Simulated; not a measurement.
# Cu: response to strain, displacements and fields

This session takes Cu and sets out to relax to small forces and stress, get the elastic tensor, read the electric field gradients at the nuclei, get the dielectric function and derive Seebeck coefficients and conductivity over τ.

Computed with an electronic-structure code (DFT PBE, scalar-relativistic, plane waves, PAW, unless a step's input says otherwise).

1 further run of the same task is left out (set aside as unsound or not needed).

**1. The structure to begin with**

It takes space group I4/mmm (No. 139, tetragonal). Conventional cell: a = 2.951 Å, b = 2.951 Å, c = 2.759 Å, α = 90.00°, β = 90.00°, γ = 90.00°. Around Cu (site symmetry 4/mmm) lie 10 Cu at 2.50 to 2.76 Å.

Structure file:

```cif
data_structure
_symmetry_space_group_name_H-M 'P 1'
_symmetry_Int_Tables_number 1
_cell_length_a 2.5015
_cell_length_b 2.5015
_cell_length_c 2.5015
_cell_angle_alpha 107.706
_cell_angle_beta 107.706
_cell_angle_gamma 113.061
_cell_volume 12.01
loop_
_atom_site_label
_atom_site_type_symbol
_atom_site_fract_x
_atom_site_fract_y
_atom_site_fract_z
_atom_site_occupancy
Cu1 Cu 0.00000 0.00000 0.00000 1
```

It goes back to an entry of the Materials Project, which need not be the stable form.

It is the result of an earlier relaxation at this level (volume 12.01 Å³/atom; gap on the mesh: none (metal)).

**2. A stricter relaxation, with the smearing for a metal**

The response runs start from a cell at rest, found with their own mesh and filling of the bands.

input.yaml

```yaml
crystal:
  lattice:
    - [-1.4755302431, 1.4755302431, 1.3795566846]
    - [1.4755302431, -1.4755302431, 1.3795566846]
    - [1.4755302431, 1.4755302431, -1.3795566846]
  atoms:
    - { symbol: Cu, position: [0.0, 0.0, 0.0] }
basis:
  ecutwfc: 420
kpoints:
  mp_grid: { grid: [20, 20, 20] }
hamiltonian:
  xc: pbe
scf:
  occupations: { method: fermi_dirac, width: 0.15 }
output:
  forces: true
  stress: true
  eigenvalues: true
relax:
  adjacent_minimum: "off"
  f_tol: 0.001
  max_steps: 60
  cell: { stress_tol: 0.01 }
```

Command:

```console
$ dft run input.yaml --threads 1 --pin off --max-ram 3072MiB --backend cpu --events-out ev --progress --plain --runs-dir out
```

What it wrote (excerpt; [...] marks lines left out):

```text
Warning: RAYON_NUM_THREADS=1 ignored (pool sized by the plan → 1); use --threads N
[...]
Pseudopotentials: kind: paw
Pseudopotential: Cu, paw, valence charge 19, recommended cutoff 420 eV (normal), Cu.paw
Functional definition: PBE
[...]
Crystal: 1 atoms, lattice volume = 12.014 Å³
Basis set: ecut = 420 eV, 225 PW (Γ), exchange–correlation on 36×36×36 points (8 copies of the dense FFT grid, shifted against one another)
Bands: 14, of which v1, the nominal top of the filled ones, is band 10 counted from 1 (9 counted from 0)
Symmetry: 16 space group operations
Space group: I4/mmm (ITA 139), of the structure as read, at distance tolerance 2.3e-5 Å
k-points: 641 of 8000
[...]
SCF iter   1: F=—  HF=-6625.149831 eV  |F-HF|=—  |Δ(HF+E_count)|=         —  Δρ=1.04e-3  dr2=3.99e-5  ethr=1.77e-3  ⟨swp⟩=5.1  Hψ=44168  notcnv=0
[...]
relax step   1: F+E_penalty+E_count = -6625.14995968 eV  Δ(F+E_penalty+E_count) = +0.000e0 eV  max|allowed force component| = 0.000e0 eV/Å  Δτ_max = 0.0000 Å  P = +0.068 GPa  Ω = 12.014 Å³  (6 SCF iters, dr2 threshold 1.00e-7 eV, accepted)
[...]
relax step   5: F+E_penalty+E_count = -6625.14995704 eV  Δ(F+E_penalty+E_count) = -5.861e-7 eV  max|allowed force component| = 0.000e0 eV/Å  Δτ_max = 0.0000 Å  P = -0.007 GPa  Ω = 12.020 Å³  energy of the carried Pulay correction = -4.461e-6 eV  (7 SCF iters, dr2 threshold 2.60e-10 eV, accepted)
[...]
relax step   6: F+E_penalty+E_count = -6625.14996202 eV  Δ(F+E_penalty+E_count) = -4.978e-6 eV  max|allowed force component| = 0.000e0 eV/Å  Δτ_max = 0.0000 Å  P = -0.007 GPa  Ω = 12.020 Å³  stress off target by 7.68e-3 GPa  SCF on the basis re-selected at this cell (its energy is not [...]
SCF converged after 8 iterations
Free energy (F): -6625.149962 eV
[...]
E sigma→0 (E₀):  -6625.137550 eV
Entropy (-TS):   -0.024824 eV (-24.824 meV/atom)
Fermi energy:    16.398731 eV
[...]
--- Forces (eV/Å), atoms counted from 1 ---
  atom   1  Cu     0.00000000     0.00000000     0.00000000
[...]
--- Stress (GPa, compression-positive) ---
       -0.007685       0.000000       0.000000
        0.000000      -0.007685      -0.000000
        0.000000       0.000000      -0.006806
  P = ⅓ Tr σ = -0.0074 GPa (-0.074 kbar)
--- Band table (eV; the first three rows and the last of 641) ---
  k-point 0: bands = ["-96.1479", "-53.4659", "-53.4599", "-53.4599", "7.1211", "13.2025", "13.4619", "13.4619", "14.2023", "14.4781", "40.4992", "40.4992", "42.3568", "44.0254"]
[...]
--- Relaxed structure (5 steps of the walk, 5 accepted, 1 SCFs on fresh bases) ---
  F+E_penalty+E_count = -6625.14996202 eV   max|allowed force component| = 0.000e0 eV/Å   (the final SCF, on the basis selected at the relaxed cell)
  cell:  # Å, volume = 12.0205 Å³
    - [-1.4752512437296685, 1.4752512437296685, 1.3807975199397577]
    - [1.4752512437296685, -1.4752512437296685, 1.3807975199397577]
    - [1.4752512437296685, 1.4752512437296685, -1.3807975199397577]
  atoms:
    - { symbol: Cu, position: [0.0, 0.0, 0.0] }
```

It took 45 s on 1 thread of Arm Neoverse V1, shared host; peak memory 0.4 GiB.

The steps of the relaxation:

| step | energy from step 1 (eV/cell) | largest force component (eV/Å) | pressure (GPa) | volume (Å³) |
| --- | --- | --- | --- | --- |
| 1 | 0.0000 | 0.0000 | 0.07 | 12.01 |
| 2 | 0.0000 | 0.0000 | 0.03 | 12.02 |
| 3 | 0.0000 | 0.0000 | 0.00 | 12.02 |
| 4 | 0.0000 | 0.0000 | -0.01 | 12.02 |
| 5 | 0.0000 | 0.0000 | -0.01 | 12.02 |
| 6 | 0.0000 | 0.0000 | -0.01 | 12.02 |

Step 1 is the start. Step 6 repeats the geometry before it on a plane-wave basis chosen anew for that cell, so its energy need not be comparable with the rows above.

Lengths and angles in the start's conventional setting:

|  | before | after | change |
| --- | --- | --- | --- |
| a (Å) | 2.951 | 2.951 | 0.0 % |
| b (Å) | 2.951 | 2.951 | 0.0 % |
| c (Å) | 2.759 | 2.762 | +0.1 % |
| volume (Å³/atom) | 12.01 | 12.02 | +0.1 % |
| shortest distance (Å) | 2.502 | 2.502 | 0.0 % |
| space group (0.01 Å) | I4/mmm | I4/mmm | same |

Forces and stress were held to the start's 16 operations: a distortion of lower symmetry was not tested.

**3. Strained cells: the elastic tensor**

input.yaml

```yaml
crystal:
  lattice:
    - [-1.4752512437, 1.4752512437, 1.3807975199]
    - [1.4752512437, -1.4752512437, 1.3807975199]
    - [1.4752512437, 1.4752512437, -1.3807975199]
  atoms:
    - { symbol: Cu, position: [0.0, 0.0, 0.0] }
basis:
  ecutwfc: 420
kpoints:
  mp_grid: { grid: [20, 20, 20] }
hamiltonian:
  xc: pbe
scf:
  occupations: { method: fermi_dirac, width: 0.15 }
output:
  forces: true
  stress: true
  eigenvalues: true
elastic:
  mode: relaxed_ion
  amplitude: 0.005
```

Command:

```console
$ dft run input.yaml --threads 1 --pin off --max-ram 3072MiB --backend cpu --events-out ev --progress --plain --runs-dir out
```

What it wrote (excerpt; [...] marks lines left out):

```text
Warning: RAYON_NUM_THREADS=1 ignored (pool sized by the plan → 1); use --threads N
[...]
[... 3 set-up lines as earlier in the session ...]
[...]
Crystal: 1 atoms, lattice volume = 12.020 Å³
Basis set: ecut = 420 eV, 225 PW (Γ), exchange–correlation on 36×36×36 points (8 copies of the dense FFT grid, shifted against one another)
Bands: 14, of which v1, the nominal top of the filled ones, is band 10 counted from 1 (9 counted from 0)
[... 2 set-up lines as earlier in the session ...]
k-points: 641 of 8000
[...]
SCF iter   1: F=—  HF=-6625.149832 eV  |F-HF|=—  |Δ(HF+E_count)|=         —  Δρ=1.04e-3  dr2=4.02e-5  ethr=1.77e-3  ⟨swp⟩=5.1  Hψ=44154  notcnv=0
[...]
     5.000e-3       0.4335       -6625.1498801       5  524224    244   relax 0 steps, max|allowed force component| 0.00e0 eV/Å
     1.000e-2       0.8672       -6625.1496355       6  464441    244   relax 0 steps, max|allowed force component| 0.00e0 eV/Å
  strain η (Voigt 12):  stress-route row diagonal C_66 = 104.33 GPa, energy-path curvature d²(F+E_count+ΔE)/dδ²/Ω₀ = 104.35 GPa
    cells at ±δ against ±2δ: C66 104.34 and 104.37 GPa, apart by 0.03 % of the column's largest entry
         δ    σ_12 (GPa)             F (eV)   n_scf  n_hpsi   n_pw
    -1.000e-2      -1.0437       -6625.1495688       7  293770    244   relax 0 steps, max|allowed force component| 0.00e0 eV/Å
    -5.000e-3      -0.5217       -6625.1498633       5  308952    244   relax 0 steps, max|allowed force component| 0.00e0 eV/Å
     5.000e-3       0.5217       -6625.1498633       5  301920    244   relax 0 steps, max|allowed force component| 0.00e0 eV/Å
     1.000e-2       1.0437       -6625.1495688       6  254724    244   relax 0 steps, max|allowed force component| 0.00e0 eV/Å
```

Run time: 3.6 min. Hardware: 1 thread of Arm Neoverse V1, shared host; peak memory 0.65 GiB.

**4. Field gradients**

Edit input.yaml of step 3 so:

```diff
@@ -19,4 +19,8 @@
   eigenvalues: true
-elastic:
-  mode: relaxed_ion
-  amplitude: 0.005
+  efg: {}
+checkpoint:
+  read: start.run
+  write: ck
+  compress: false
+  write_wavefunctions: false
+  write_every: 100000
```

Command:

```console
$ dft run input.yaml --threads 1 --pin off --max-ram 3072MiB --backend cpu --events-out ev --progress --plain --runs-dir out
```

What it wrote (excerpt; [...] marks lines left out):

```text
Warning: RAYON_NUM_THREADS=1 ignored (pool sized by the plan → 1); use --threads N
[...]
[... 3 set-up lines as earlier in the session ...]
[...]
Crystal: 1 atoms, lattice volume = 12.020 Å³
Basis set: ecut = 420 eV, 225 PW (Γ), exchange–correlation on 36×36×36 points (8 copies of the dense FFT grid, shifted against one another)
Bands: 14, of which v1, the nominal top of the filled ones, is band 10 counted from 1 (9 counted from 0)
[... 2 set-up lines as earlier in the session ...]
k-points: 641 of 8000
[...]
SCF iter   1: F=—  HF=-6625.149962 eV  |F-HF|=—  |Δ(HF+E_count)|=         —  Δρ=3.03e-7  dr2=6.38e-12  ethr=2.49e-10  ⟨swp⟩=4.1  Hψ=77026  notcnv=0
[...]
SCF iter   6: F=-6625.149962 eV  HF=-6625.149962 eV  |F-HF|=9.09e-13  |Δ(HF+E_count)|=  1.82e-12  Δρ=3.24e-8  dr2=7.26e-14  ethr=1.00e-12  ⟨swp⟩=1.0  Hψ=20522  notcnv=0
[...]
SCF converged after 6 iterations
Free energy (F): -6625.149962 eV
[...]
E sigma→0 (E₀):  -6625.137550 eV
Entropy (-TS):   -0.024824 eV (-24.824 meV/atom)
Fermi energy:    16.398731 eV
[...]
--- Forces (eV/Å), atoms counted from 1 ---
  atom   1  Cu     0.00000000     0.00000000     0.00000000
[...]
--- Stress (GPa, compression-positive) ---
       -0.007685       0.000000       0.000000
        0.000000      -0.007685       0.000000
        0.000000       0.000000      -0.006806
  P = ⅓ Tr σ = -0.0074 GPa (-0.074 kbar)
--- PAW observables at the nuclei: V_zz in 10²¹ V/m², potentials from the cell's mean, atoms counted from 1 ---
  atom   1  Cu V_zz =    -0.098149   η = 0.0000   by run symmetry: allowed
            electrostatic potential = -3761.476530 V   contact ρ = none
--- Band table (eV; the first three rows and the last of 641) ---
  k-point 0: bands = ["-96.1479", "-53.4659", "-53.4599", "-53.4599", "7.1211", "13.2025", "13.4619", "13.4619", "14.2023", "14.4781", "40.4992", "40.4992", "42.3568", "44.0254"]
[...]
```

Run time: 6.6 s. Hardware: 1 thread of Arm Neoverse V1, shared host; peak memory 0.39 GiB.

Field gradients at the distinct sites:

| atom | V_zz (10²¹ V/m²) | η |
| --- | --- | --- |
| Cu1 | -0.098 | 0.00 |

(Part 1 of 2 ends here.)
